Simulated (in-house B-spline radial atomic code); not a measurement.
# Po¹⁸⁺: excited configurations

Aim: the energies of several excited configurations of Po¹⁸⁺ above a reference configuration, each from its own self-consistent run.

The numbers are computed with in-house B-spline radial atomic code version 1 (Dirac-Hartree-Fock, average of configuration, Fermi nucleus, basis-set limit), except any that are marked as measured or tabulated.

### 1 What is computed

| Item | Value |
| --- | --- |
| element | polonium (Z = 84) |
| charge | +18 |
| electrons | 66 |
| configuration | [Kr] 4d10 4f14 5s2 5p4 |
| Hamiltonian | Dirac-Coulomb |
| nucleus | Fermi, rms radius 5.563 fm |

The outer shells:

[Kr] 4d10 4f14 5s2 5p4
```
[Kr] core
4d [↑↓][↑↓][↑↓][↑↓][↑↓]
4f [↑↓][↑↓][↑↓][↑↓][↑↓][↑↓][↑↓]
5s [↑↓]
5p [↑↓][↑ ][↑ ]
```

The boxes draw the filling by Hund's rule, which heavy ions in jj coupling don't follow; these runs average over all states of the configuration.

Settings of the run:

```ini
Z = 84
electrons = 66.0
configuration = [Kr] 4d10 4f14 5s2 5p4
hamiltonian = dirac
method = hf
spin_polarised = False
nucleus = fermi
rms_radius = 5.5628
mass_number = 209
atomic_mass = 208.982430361
speed_of_light = 137.035999084
```

From the earlier run of the reference: total energy -22117.594949 hartree. Levels, eight at most:

| orbital | occupation | energy (eV) | <r> (bohr) |
| --- | --- | --- | --- |
| 4p3/2 | 4 | -1127.46 | 0.4022 |
| 4d3/2 | 4 | -904.47 | 0.4038 |
| 4d5/2 | 6 | -877.62 | 0.4142 |
| 4f5/2 | 6 | -587.25 | 0.4133 |
| 4f7/2 | 8 | -580.94 | 0.4186 |
| 5s1/2 | 2 | -545.33 | 0.7638 |
| 5p1/2 | 1.33333 | -491.86 | 0.7917 |
| 5p3/2 | 2.66667 | -456.89 | 0.8481 |

### 2 Run with [Kr] 4d10 4f13 5s2 5p3 5g2

Settings of the run:

```ini
Z = 84
electrons = 66.0
configuration = [Kr] 4d10 4f13 5s2 5p3 5g2
hamiltonian = dirac
method = hf
spin_polarised = False
nucleus = fermi
rms_radius = 5.5628
mass_number = 209
atomic_mass = 208.982430361
speed_of_light = 137.035999084
```

### 3 Run with [Kr] 4d10 4f13 5s2 5p3 6d1 6g1

Changes to the settings of step 2:

```diff
@@ -2,3 +2,3 @@
 electrons = 66.0
-configuration = [Kr] 4d10 4f13 5s2 5p3 5g2
+configuration = [Kr] 4d10 4f13 5s2 5p3 6d1 6g1
 hamiltonian = dirac
```

### 4 Configuration [Kr] 4d10 4f13 5s2 5p3 5f1 6s1

Changes to the settings of step 3:

```diff
@@ -2,3 +2,3 @@
 electrons = 66.0
-configuration = [Kr] 4d10 4f13 5s2 5p3 6d1 6g1
+configuration = [Kr] 4d10 4f13 5s2 5p3 5f1 6s1
 hamiltonian = dirac
```

Before running: How far above the reference does each configuration lie (order and size, in eV)?

As calculated:

| net move | configuration | energy above the reference (eV) | with Breit, QED, recoil (eV) | largest <r> (bohr) |
| --- | --- | --- | --- | --- |
| 4f, 5p → 5f, 6s | [Kr] 4d10 4f13 5s2 5p3 5f1 6s1 | 475.69 | 475.62 | 1.33 |
| 4f, 5p → 2×5g | [Kr] 4d10 4f13 5s2 5p3 5g2 | 640.77 | 640.31 | 1.27 |
| 4f, 5p → 6d, 6g | [Kr] 4d10 4f13 5s2 5p3 6d1 6g1 | 690.65 | 690.31 | 2.08 |

What this shows: At the bottom stands 4f, 5p → 5f, 6s (475.69 eV), at the top 4f, 5p → 6d, 6g (690.65 eV). Koopmans' estimate of the ionisation threshold is 456.89 eV; 3 configurations exceed it by over 2 % and could autoionise. Two partly filled shells share a symmetry and can mix in the average, which may lower the energy, for: 4f, 5p → 5f, 6s. These are averages over configurations, without correlation, not spectroscopic levels.

Cost: 4 timed runs behind this took 1.3 to 1.9 s of wall time each, on one thread (processor not recorded).
